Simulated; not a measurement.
# FH₉Si₃Sn: a spread of methods and bases

How do the results and run time of FH₉Si₃Sn respond when the settings are drawn wide?

Program: an electronic-structure code, Gaussian basis. Level of theory: the settings change from run to run. These are calculated values, not measurements.

**1. The molecule**

The geometry comes from an earlier relaxation with PBE0-D4 in a triple-zeta def2 set; it is a stationary point, not always the lowest conformer. Sn takes a core potential in def2 sets; no spin-orbit term is included.

SMILES `[F][Sn]([SiH3])([SiH3])[SiH3]`, 14 atoms, charge 0, spin multiplicity 1.

Atoms are counted from 1 here; the program's logs count them from 0.

Bond lengths: F1–Sn2 1.949 Å, Sn2–Si3 2.573 Å, Sn2–Si4 2.573 Å, Sn2–Si5 2.573 Å, Si3–H6 1.485 Å, Si3–H7 1.488 Å, Si3–H8 1.485 Å, Si4–H9 1.485 Å, Si4–H10 1.488 Å, Si4–H11 1.485 Å, Si5–H12 1.485 Å, Si5–H13 1.488 Å, Si5–H14 1.485 Å. Angles: F1–Sn2–Si3 103.4°, F1–Sn2–Si4 103.4°, F1–Sn2–Si5 103.4°, Si3–Sn2–Si4 114.8°, Si3–Sn2–Si5 114.8°, Si4–Sn2–Si5 114.8°, Sn2–Si3–H6 110.0°, Sn2–Si3–H7 108.6°, Sn2–Si3–H8 110.0°, H6–Si3–H7 109.2°, H6–Si3–H8 109.8°, H7–Si3–H8 109.2°, Sn2–Si4–H9 110.1°, Sn2–Si4–H10 108.6°, Sn2–Si4–H11 110.1°, H9–Si4–H10 109.2°, H9–Si4–H11 109.8°, H10–Si4–H11 109.2° and more.

**2. BLYP/STO-3G**

Set apart from the defaults: D3(BJ) dispersion.

The input, in.yaml:

```yaml
crystal:
  periodic: [false, false, false]
  atoms:
    - {symbol: F, position_ang: [-2.133330, -1.051175, 0.363732]}
    - {symbol: Sn, position_ang: [-0.404613, -0.200812, 0.070746]}
    - {symbol: Si, position_ang: [0.493837, 0.161958, 2.454132]}
    - {symbol: Si, position_ang: [-1.006573, 1.956837, -1.194827]}
    - {symbol: Si, position_ang: [0.888453, -1.938998, -1.317099]}
    - {symbol: H, position_ang: [-0.428687, 1.040659, 3.217760]}
    - {symbol: H, position_ang: [1.827904, 0.814923, 2.364824]}
    - {symbol: H, position_ang: [0.635612, -1.143185, 3.148970]}
    - {symbol: H, position_ang: [-1.898835, 2.803656, -0.362319]}
    - {symbol: H, position_ang: [0.247476, 2.704417, -1.482174]}
    - {symbol: H, position_ang: [-1.680344, 1.624560, -2.476202]}
    - {symbol: H, position_ang: [1.033520, -3.200696, -0.546769]}
    - {symbol: H, position_ang: [2.239515, -1.394549, -1.620878]}
    - {symbol: H, position_ang: [0.173168, -2.206994, -2.590996]}
basis:
  gaussian: {orbitals: STO-3G}
hamiltonian: {xc: {name: BLYP}, dispersion: d3bj}
```

On the command line:

```
dft run in.yaml --threads 4 --pin off --events-out ev --progress --plain --max-ram 11315MiB
```

Output:

```text
Functional definition: BLYP
  name "BLYP"
  cite "Becke, Phys. Rev. A 38, 3098 (1988) doi:10.1103/PhysRevA.38.3098"
  cite "Lee, Yang & Parr, Phys. Rev. B 37, 785 (1988) doi:10.1103/PhysRevB.37.785"
  parameter beta = 0.0042
  parameter a = 0.04918
  parameter b = 0.132
  parameter c = 0.2533
  parameter d = 0.349
  exchange = b88_x(beta = beta)
  correlation = lyp_c(a = a, b = b, c = c, d = d)
843 factors; integrals over basis functions are off by at most 3.8e-5 eV
mean field evaluation 1: about -188497.6062 eV, gradient 3.0e1 eV
mean field evaluation 2: about -188472.7283 eV, gradient 1.1e2 eV
mean field evaluation 4: about -188500.9263 eV, gradient 6.0e0 eV
mean field evaluation 8: about -188500.9623 eV, gradient 1.6e-1 eV
mean field -188500.96240200 eV, -6927.2825977323 hartree, gradient 7.4e-5 eV, S^2 0.000000; 0 other end points of the search recorded, 0 dependent functions left out
reference -188500.96272826 eV, -6927.2826097218 hartree; 55, 55 occupied and 13, 13 virtual orbitals, 843 factors
Total energy: -188501.76667557 eV, -6927.3121542408 hartree
```

Wall time 0.8 s (4 threads of Arm Neoverse V2, shared host).

**3. SPW92/STO-3G**

This run has high accuracy.

Changes to in.yaml since step 2:

```diff
@@ -19,2 +19,4 @@
   gaussian: {orbitals: STO-3G}
-hamiltonian: {xc: {name: BLYP}, dispersion: d3bj}
+hamiltonian: {xc: {name: SPW92}}
+accuracy: high
+output: {forces: true}
```

The command is unchanged.

Output, cut to the lines that bear on the results:

```text
Functional definition: SPW92
  name "SPW92"
  cite "Dirac, Proc. Camb. Phil. Soc. 26, 376 (1930) doi:10.1017/S0305004100016108"
  cite "Slater, Phys. Rev. 81, 385 (1951) doi:10.1103/PhysRev.81.385"
  cite "Perdew & Wang, Phys. Rev. B 45, 13244 (1992) doi:10.1103/PhysRevB.45.13244"
[...]
1382 factors; integrals over basis functions are off by at most 1.4e-8 eV
[...]
mean field -188234.86002164 eV, -6917.5035156244 hartree, gradient 1.2e-8 eV, S^2 0.000000; 0 other end points of the search recorded, 0 dependent functions left out
[...]
reference -188234.86002474 eV, -6917.5035157386 hartree; 55, 55 occupied and 13, 13 virtual orbitals, 1382 factors
Total energy: -188234.86002474 eV, -6917.5035157386 hartree
Atom 0 at    -2.133330    -1.051175     0.363732 Å, force     0.646583     0.318297    -0.109795 eV/Å
[...]
Atom 4 at     0.888453    -1.938998    -1.317099 Å, force    -0.105625     0.637601     0.356525 eV/Å
Atom 5 at    -0.428687     1.040659     3.217760 Å, force     0.584508    -0.505530    -0.301793 eV/Å
Atom 6 at     1.827904     0.814923     2.364824 Å, force    -0.759086    -0.378252     0.264696 eV/Å
Atom 7 at     0.635612    -1.143185     3.148970 Å, force    -0.045015     0.786259    -0.261043 eV/Å
Atom 8 at    -1.898835     2.803656    -0.362319 Å, force     0.474087    -0.376038    -0.567620 eV/Å
Atom 9 at     0.247476     2.704417    -1.482174 Å, force    -0.840283    -0.280440     0.069505 eV/Å
Atom 10 at    -1.680344     1.624560    -2.476202 Å, force     0.344879     0.321418     0.682660 eV/Å
Atom 11 at     1.033520    -3.200696    -0.546769 Å, force    -0.022885     0.631145    -0.538380 eV/Å
Atom 12 at     2.239515    -1.394549    -1.620878 Å, force    -0.735301    -0.493955     0.068886 eV/Å
Atom 13 at     0.173168    -2.206994    -2.590996 Å, force     0.486454     0.043102     0.670435 eV/Å
Dipole moment:     0.147870     0.072691    -0.024950 e Å
```

It took 2.3 s on 4 threads of Arm Neoverse V2, shared host.

Largest force 0.889 eV/Å, dipole 0.80 D.

**4. wB97X-V/def2-TZVPP**

Options: atoms shaken by 0.15 Å.

The input, in.yaml:

```yaml
crystal:
  periodic: [false, false, false]
  atoms:
    - {symbol: F, position_ang: [-2.061312, -0.928855, 0.406492]}
    - {symbol: Sn, position_ang: [-0.207365, -0.182820, 0.035756]}
    - {symbol: Si, position_ang: [0.350753, -0.020379, 2.524163]}
    - {symbol: Si, position_ang: [-0.898632, 1.833203, -1.293556]}
    - {symbol: Si, position_ang: [1.119452, -2.038271, -1.074370]}
    - {symbol: H, position_ang: [-0.509213, 1.196652, 3.241465]}
    - {symbol: H, position_ang: [1.573047, 0.803765, 2.654096]}
    - {symbol: H, position_ang: [0.556534, -0.958821, 3.040227]}
    - {symbol: H, position_ang: [-1.819888, 2.918600, -0.455970]}
    - {symbol: H, position_ang: [0.130038, 2.751070, -1.491548]}
    - {symbol: H, position_ang: [-1.802009, 1.603485, -2.503449]}
    - {symbol: H, position_ang: [0.934756, -3.069328, -0.590138]}
    - {symbol: H, position_ang: [2.146652, -1.440265, -1.718339]}
    - {symbol: H, position_ang: [0.240417, -2.396473, -2.249734]}
basis:
  gaussian: {orbitals: def2-TZVPP}
hamiltonian: {xc: {name: wB97X-V}}
output: {forces: true}
```

Launched as before.

Output, cut to the lines that bear on the results:

```text
Functional definition: wB97X-V
  name "wB97X-V"
  cite "Mardirossian & Head-Gordon, Phys. Chem. Chem. Phys. 16, 9904 (2014) doi:10.1039/C3CP54374A"
  cite "Becke, J. Chem. Phys. 107, 8554 (1997) doi:10.1063/1.475007"
  cite "Vydrov & Van Voorhis, J. Chem. Phys. 133, 244103 (2010) doi:10.1063/1.3521275"
[...]
      + integral(e_c_pw_opposite_spin*poly(b97_u_opposite, cos0, cos1)) + vv10(b, c)
1992 factors; their error is unknown
459 factors; integrals over basis functions are off by at most 1.2e-5 eV
[...]
mean field -32319.71754523 eV, -1187.7277126959 hartree, gradient 4.0e-5 eV, S^2 0.000000; 0 other end points of the search recorded, 0 dependent functions left out
[...]
reference -32319.71754198 eV, -1187.7277125766 hartree; 41, 41 occupied and 292, 292 virtual orbitals, 1992 factors
Total energy: -32319.71754198 eV, -1187.7277125766 hartree
[...]
Atom 4 at     1.119452    -2.038271    -1.074370 Å, force    -2.394369     9.933282    -5.620259 eV/Å
Atom 5 at    -0.509213     1.196652     3.241465 Å, force     0.462657    -2.059425    -0.758172 eV/Å
Atom 6 at     1.573047     0.803765     2.654096 Å, force     0.609653    -0.189674    -0.289737 eV/Å
Atom 7 at     0.556534    -0.958821     3.040227 Å, force     2.813390   -15.695672     8.651641 eV/Å
Atom 8 at    -1.819888     2.918600    -0.455970 Å, force     0.934461    -1.744382    -0.618539 eV/Å
Atom 9 at     0.130038     2.751070    -1.491548 Å, force     1.860708     0.881750    -0.793511 eV/Å
Atom 10 at    -1.802009     1.603485    -2.503449 Å, force     0.798524    -0.207202     0.436722 eV/Å
Atom 11 at     0.934756    -3.069328    -0.590138 Å, force    -0.651012   -11.413278     6.213218 eV/Å
Atom 12 at     2.146652    -1.440265    -1.718339 Å, force     3.093387     0.842199    -0.944987 eV/Å
Atom 13 at     0.240417    -2.396473    -2.249734 Å, force    -0.007971     0.487511    -0.078071 eV/Å
Dipole moment:     0.863146    -0.132270    -0.139312 e Å
```

Wall time 19 s (4 threads of Arm Neoverse V2, shared host); peak memory 1.8 GiB.

Largest force 20.208 eV/Å, dipole 4.25 D.

**5. LC-wPBE/def2-TZVP**

Set apart from the defaults: multiplicity 3, a grid of angular degree 23, a point charge of 0.50 e beside it, high accuracy.

The input, in.yaml:

```yaml
crystal:
  periodic: [false, false, false]
  atoms:
    - {symbol: F, position_ang: [-2.133330, -1.051175, 0.363732]}
    - {symbol: Sn, position_ang: [-0.404613, -0.200812, 0.070746]}
    - {symbol: Si, position_ang: [0.493837, 0.161958, 2.454132]}
    - {symbol: Si, position_ang: [-1.006573, 1.956837, -1.194827]}
    - {symbol: Si, position_ang: [0.888453, -1.938998, -1.317099]}
    - {symbol: H, position_ang: [-0.428687, 1.040659, 3.217760]}
    - {symbol: H, position_ang: [1.827904, 0.814923, 2.364824]}
    - {symbol: H, position_ang: [0.635612, -1.143185, 3.148970]}
    - {symbol: H, position_ang: [-1.898835, 2.803656, -0.362319]}
    - {symbol: H, position_ang: [0.247476, 2.704417, -1.482174]}
    - {symbol: H, position_ang: [-1.680344, 1.624560, -2.476202]}
    - {symbol: H, position_ang: [1.033520, -3.200696, -0.546769]}
    - {symbol: H, position_ang: [2.239515, -1.394549, -1.620878]}
    - {symbol: H, position_ang: [0.173168, -2.206994, -2.590996]}
basis:
  gaussian: {orbitals: def2-TZVP, final_grid: {core_spheres: 8, valence_spheres: 7, degree: 23}, point_charges: [{charge: 0.50, position_ang: [5.660, -0.442, -0.012]}]}
magnetization: {spin_polarized: true, initial_magnetization: 2}
hamiltonian: {xc: {name: LC-wPBE}}
accuracy: high
output: {forces: true}
```

The command is unchanged.

Output, cut to the lines that bear on the results:

```text
Functional definition: LC-wPBE
  name "LC-wPBE"
  cite "Vydrov & Scuseria, J. Chem. Phys. 125, 234109 (2006) doi:10.1063/1.2409292"
  cite "Heyd & Scuseria, J. Chem. Phys. 120, 7274 (2004) doi:10.1063/1.1668634"
  cite "Ernzerhof & Perdew, J. Chem. Phys. 109, 3313 (1998) doi:10.1063/1.476928"
  cite "Perdew, Burke & Ernzerhof, Phys. Rev. Lett. 77, 3865 (1996) doi:10.1103/PhysRevLett.77.3865"
  parent pbe
[...]
4691 factors; integrals over basis functions are off by at most 1.2e-8 eV
1101 factors; integrals over basis functions are off by at most 1.2e-8 eV
[...]
mean field -32318.14793570 eV, -1187.6700306094 hartree, gradient 3.9e-8 eV, S^2 2.012620; 6 other end points of the search recorded, 0 dependent functions left out
[...]
reference -32318.14793570 eV, -1187.6700306094 hartree; 42, 40 occupied and 204, 206 virtual orbitals, 4691 factors
[...]
Atom 4 at     0.888453    -1.938998    -1.317099 Å, force    -0.548420     0.271005    -0.333685 eV/Å
Atom 5 at    -0.428687     1.040659     3.217760 Å, force     0.133749    -0.045319    -0.001583 eV/Å
Atom 6 at     1.827904     0.814923     2.364824 Å, force    -0.068521    -0.099218     0.024555 eV/Å
Atom 7 at     0.635612    -1.143185     3.148970 Å, force     0.006589    -0.024949    -0.148615 eV/Å
Atom 8 at    -1.898835     2.803656    -0.362319 Å, force     0.129937    -0.179424     0.171061 eV/Å
Atom 9 at     0.247476     2.704417    -1.482174 Å, force    -0.016113    -0.238275     0.124450 eV/Å
Atom 10 at    -1.680344     1.624560    -2.476202 Å, force     0.139337    -0.254174     0.075509 eV/Å
Atom 11 at     1.033520    -3.200696    -0.546769 Å, force     0.023562     0.089866     0.056999 eV/Å
Atom 12 at     2.239515    -1.394549    -1.620878 Å, force    -0.012020    -0.104584     0.023822 eV/Å
Atom 13 at     0.173168    -2.206994    -2.590996 Å, force     0.161168    -0.027524     0.033831 eV/Å
Dipole moment:     0.177124     0.577577    -0.217857 e Å
```

Wall time 43 s (4 threads of Arm Neoverse V2, shared host); peak memory 2.3 GiB.

Largest force 2.306 eV/Å, dipole 3.08 D, ⟨S²⟩ 2.013.

**6. r2SCAN0/STO-3G**

Set apart from the defaults: charge -1, multiplicity 2, restricted open-shell orbitals, D3(BJ) dispersion, the search for lower states set to light.

Changes to in.yaml since step 5:

```diff
@@ -18,6 +18,7 @@
 basis:
-  gaussian: {orbitals: def2-TZVP, final_grid: {core_spheres: 8, valence_spheres: 7, degree: 23}, point_charges: [{charge: 0.50, position_ang: [5.660, -0.442, -0.012]}]}
-magnetization: {spin_polarized: true, initial_magnetization: 2}
-hamiltonian: {xc: {name: LC-wPBE}}
-accuracy: high
+  gaussian: {orbitals: STO-3G}
+total_charge: -1
+magnetization: {spin_polarized: false, initial_magnetization: 1}
+hamiltonian: {xc: {name: r2SCAN0}, dispersion: d3bj}
+scf: {lower_state_search: light}
 output: {forces: true}
```

Launched as before.

Output, cut to the lines that bear on the results:

```text
Warning: the engine holds no damping parameters fitted to this dispersion correction and functional, so the run takes those fitted to r2scan0 beside the three-body term, which d3bj leaves out (hamiltonian.dispersion, under Limitations)
Functional definition: r2SCAN0
  name "r2SCAN0"
  cite "Bursch, Neugebauer, Ehlert & Grimme, J. Chem. Phys. 156, 134105 (2022) doi:10.1063/5.0086040"
  cite "Furness, Kaplan, Ning, Perdew & Sun, J. Phys. Chem. Lett. 11, 8208 (2020) doi:10.1021/acs.jpclett.0c02405"
  cite "Furness, Kaplan, Ning, Perdew & Sun, J. Phys. Chem. Lett. 11, 9248 (2020) doi:10.1021/acs.jpclett.0c03077"
  parent r2scan
[...]
843 factors; integrals over basis functions are off by at most 3.8e-5 eV
[...]
mean field -188508.83756570 eV, -6927.5720046602 hartree, gradient 4.7e-5 eV, S^2 0.750000; 2 other end points of the search recorded, 0 dependent functions left out
[...]
reference -188508.83757371 eV, -6927.5720049546 hartree; 56, 55 occupied and 12, 13 virtual orbitals, 843 factors
[...]
Atom 3 at    -1.006573     1.956837    -1.194827 Å, force    -1.286003    -1.144515     0.503507 eV/Å
Atom 4 at     0.888453    -1.938998    -1.317099 Å, force    -1.680120    -0.333551     0.531372 eV/Å
Atom 5 at    -0.428687     1.040659     3.217760 Å, force     1.121493    -0.342335     0.387682 eV/Å
Atom 6 at     1.827904     0.814923     2.364824 Å, force    -0.979811    -0.493205     0.499836 eV/Å
Atom 7 at     0.635612    -1.143185     3.148970 Å, force     0.431074     1.073644     0.431098 eV/Å
Atom 8 at    -1.898835     2.803656    -0.362319 Å, force     0.527975     0.363952    -1.054519 eV/Å
Atom 9 at     0.247476     2.704417    -1.482174 Å, force    -1.178169    -0.254930     0.020385 eV/Å
Atom 10 at    -1.680344     1.624560    -2.476202 Å, force     0.385764     1.129867     0.315146 eV/Å
Atom 11 at     1.033520    -3.200696    -0.546769 Å, force     0.576162     0.247250    -1.061145 eV/Å
Atom 12 at     2.239515    -1.394549    -1.620878 Å, force    -0.924347    -0.773734     0.012246 eV/Å
Atom 13 at     0.173168    -2.206994    -2.590996 Å, force     1.139460    -0.406353     0.257484 eV/Å
Dipole moment:    -0.050240    -0.024742     0.008710 e Å
```

Wall time 5 s (4 threads of Arm Neoverse V2, shared host).

Largest force 3.722 eV/Å.

**7. B3LYP5/x2c-TZVPPall**

Set apart from the defaults: charge +1, multiplicity 2, restricted open-shell orbitals, high accuracy.

Changes to in.yaml since step 6:

```diff
@@ -18,7 +18,6 @@
 basis:
-  gaussian: {orbitals: STO-3G}
-total_charge: -1
+  gaussian: {orbitals: x2c-TZVPPall}
+total_charge: 1
 magnetization: {spin_polarized: false, initial_magnetization: 1}
-hamiltonian: {xc: {name: r2SCAN0}, dispersion: d3bj}
-scf: {lower_state_search: light}
-output: {forces: true}
+hamiltonian: {xc: {name: B3LYP5}}
+accuracy: high
```

Same command.

Output, cut to the lines that bear on the results:

```text
Functional definition: B3LYP5
  name "B3LYP5"
  cite "Stephens, Devlin, Chabalowski & Frisch, J. Phys. Chem. 98, 11623 (1994) doi:10.1021/j100096a001"
  cite "Becke, Phys. Rev. A 38, 3098 (1988) doi:10.1103/PhysRevA.38.3098"
  cite "Lee, Yang & Parr, Phys. Rev. B 37, 785 (1988) doi:10.1103/PhysRevB.37.785"
  cite "Vosko, Wilk & Nusair, Can. J. Phys. 58, 1200 (1980) doi:10.1139/p80-159"
[...]
6005 factors; integrals over basis functions are off by at most 1.5e-8 eV
[...]
mean field -194609.89090933 eV, -7151.7815795960 hartree, gradient 1.7e-8 eV, S^2 0.750000; 8 other end points of the search recorded, 0 dependent functions left out
reference -194609.89097241 eV, -7151.7815819141 hartree; 55, 54 occupied and 288, 289 virtual orbitals, 6005 factors
Total energy: -194609.89097241 eV, -7151.7815819141 hartree
Relativity: scalar
```

Run time: 3.4 min. Hardware: 4 threads of Arm Neoverse V2, shared host; peak memory 4.5 GiB.

**8. PBE0-DH/def2-mTZVP**

This run has charge +1, multiplicity 2, relativity set to none, high accuracy.

Changes to in.yaml since step 7:

```diff
@@ -18,6 +18,6 @@
 basis:
-  gaussian: {orbitals: x2c-TZVPPall}
+  gaussian: {orbitals: def2-mTZVP}
 total_charge: 1
-magnetization: {spin_polarized: false, initial_magnetization: 1}
-hamiltonian: {xc: {name: B3LYP5}}
+magnetization: {spin_polarized: true, initial_magnetization: 1}
+hamiltonian: {xc: {name: PBE0-DH}, pseudopotentials: {relativity: none}}
 accuracy: high
```

Launched as before.

Output, cut to the lines that bear on the results:

```text
Functional definition: PBE0-DH
  name "PBE0-DH"
  cite "Brémond & Adamo, J. Chem. Phys. 135, 024106 (2011) doi:10.1063/1.3604569"
  cite "Perdew, Burke & Ernzerhof, Phys. Rev. Lett. 77, 3865 (1996) doi:10.1103/PhysRevLett.77.3865"
[...]
3119 factors; integrals over basis functions are off by at most 3.0e-8 eV
[...]
mean field -32300.29173646 eV, -1187.0138273906 hartree, gradient 2.0e-8 eV, S^2 0.765508; 4 other end points of the search recorded, 0 dependent functions left out
20 core orbitals not correlated: weight in the atoms' cores, before any rotation towards them, 1.000 or more for the frozen orbitals, at most 0.000 for the correlated occupied ones
reference -32300.29173973 eV, -1187.0138275112 hartree; 21, 20 occupied and 107, 108 virtual orbitals, 3119 factors
second order -19.93231958 eV of doubles, -0.00000000 eV of singles
Total energy: -32302.78327968 eV, -1187.1053899154 hartree
```

Wall time 72 s (4 threads of Arm Neoverse V2, shared host); peak memory 1.3 GiB.

⟨S²⟩ 0.766.

**9. CAM-B3LYP/def2-mTZVPP**

Options: atoms shaken by 0.03 Å, D3(BJ) dispersion.

The input, in.yaml:

```yaml
crystal:
  periodic: [false, false, false]
  atoms:
    - {symbol: F, position_ang: [-2.109736, -1.072019, 0.378393]}
    - {symbol: Sn, position_ang: [-0.471569, -0.218180, 0.064056]}
    - {symbol: Si, position_ang: [0.483569, 0.178829, 2.537751]}
    - {symbol: Si, position_ang: [-1.001449, 1.941357, -1.161007]}
    - {symbol: Si, position_ang: [0.810733, -1.924120, -1.267884]}
    - {symbol: H, position_ang: [-0.439784, 1.018615, 3.223322]}
    - {symbol: H, position_ang: [1.804335, 0.793197, 2.389794]}
    - {symbol: H, position_ang: [0.588147, -1.143046, 3.138180]}
    - {symbol: H, position_ang: [-1.920386, 2.752783, -0.332938]}
    - {symbol: H, position_ang: [0.266741, 2.720985, -1.438365]}
    - {symbol: H, position_ang: [-1.685690, 1.659765, -2.465117]}
    - {symbol: H, position_ang: [1.031352, -3.243178, -0.571640]}
    - {symbol: H, position_ang: [2.167900, -1.404696, -1.630149]}
    - {symbol: H, position_ang: [0.178910, -2.182830, -2.627832]}
basis:
  gaussian: {orbitals: def2-mTZVPP}
hamiltonian: {xc: {name: CAM-B3LYP}, dispersion: d3bj}
```

Launched as before.

Output, cut to the lines that bear on the results:

```text
Functional definition: CAM-B3LYP
  name "CAM-B3LYP"
  cite "Yanai, Tew & Handy, Chem. Phys. Lett. 393, 51 (2004) doi:10.1016/j.cplett.2004.06.011"
  cite "Iikura, Tsuneda, Yanai & Hirao, J. Chem. Phys. 115, 3540 (2001) doi:10.1063/1.1383587"
  cite "Becke, Phys. Rev. A 38, 3098 (1988) doi:10.1103/PhysRevA.38.3098"
  cite "Lee, Yang & Parr, Phys. Rev. B 37, 785 (1988) doi:10.1103/PhysRevB.37.785"
  cite "Vosko, Wilk & Nusair, Can. J. Phys. 58, 1200 (1980) doi:10.1139/p80-159"
[...]
  # Exact exchange under (alpha + beta erf(omega r))/r, Becke's under what is left of 1/r.
[...]
1797 factors; their error is unknown
663 factors; integrals over basis functions are off by at most 3.8e-6 eV
[...]
mean field -32329.33178473 eV, -1188.0810294805 hartree, gradient 4.9e-5 eV, S^2 0.000000; 0 other end points of the search recorded, 0 dependent functions left out
reference -32329.33197517 eV, -1188.0810364791 hartree; 41, 41 occupied and 145, 145 virtual orbitals, 1797 factors
Total energy: -32329.69691887 eV, -1188.0944479130 hartree
```

Run time: 3 s. Hardware: 4 threads of Arm Neoverse V2, shared host; peak memory 0.66 GiB.

**10. The runs in one table**

```csv
level,charge,multiplicity,geometry,functions,energy (eV),time
BLYP/STO-3G,0,1,relaxed,68,-188501.767,0.8 s
SPW92/STO-3G,0,1,relaxed,68,-188234.860,2.3 s
wB97X-V/def2-TZVPP,0,1,shaken,333,-32319.718,19 s
LC-wPBE/def2-TZVP,0,3,"relaxed, point charge",246,-32318.148,43 s
r2SCAN0/STO-3G,-1,2,relaxed,68,-188508.977,5 s
B3LYP5/x2c-TZVPPall,1,2,relaxed,343,-194609.891,3.4 min
PBE0-DH/def2-mTZVP,1,2,relaxed,148,-32302.783,72 s
CAM-B3LYP/def2-mTZVPP,0,1,shaken,186,-32329.697,3 s
```

**11. What came out**

| quantity | value |
| --- | --- |
| runs | 8 |
| quickest | BLYP/STO-3G, 0.8 s |
| slowest | B3LYP5/x2c-TZVPPall, 3.4 min |
| spread of total energies, same state and geometry | 266.9 eV |

In words: Run time spans a factor of 254, from BLYP/STO-3G to B3LYP5/x2c-TZVPPall. The jobs differ in tasks and options as well as level. At the PBE0-D4/def2-TZVP geometry and in the same state, the sound runs without point charges leave forces up to 0.89 eV/Å (SPW92/STO-3G), against 20.2 eV/Å where the atoms were moved.
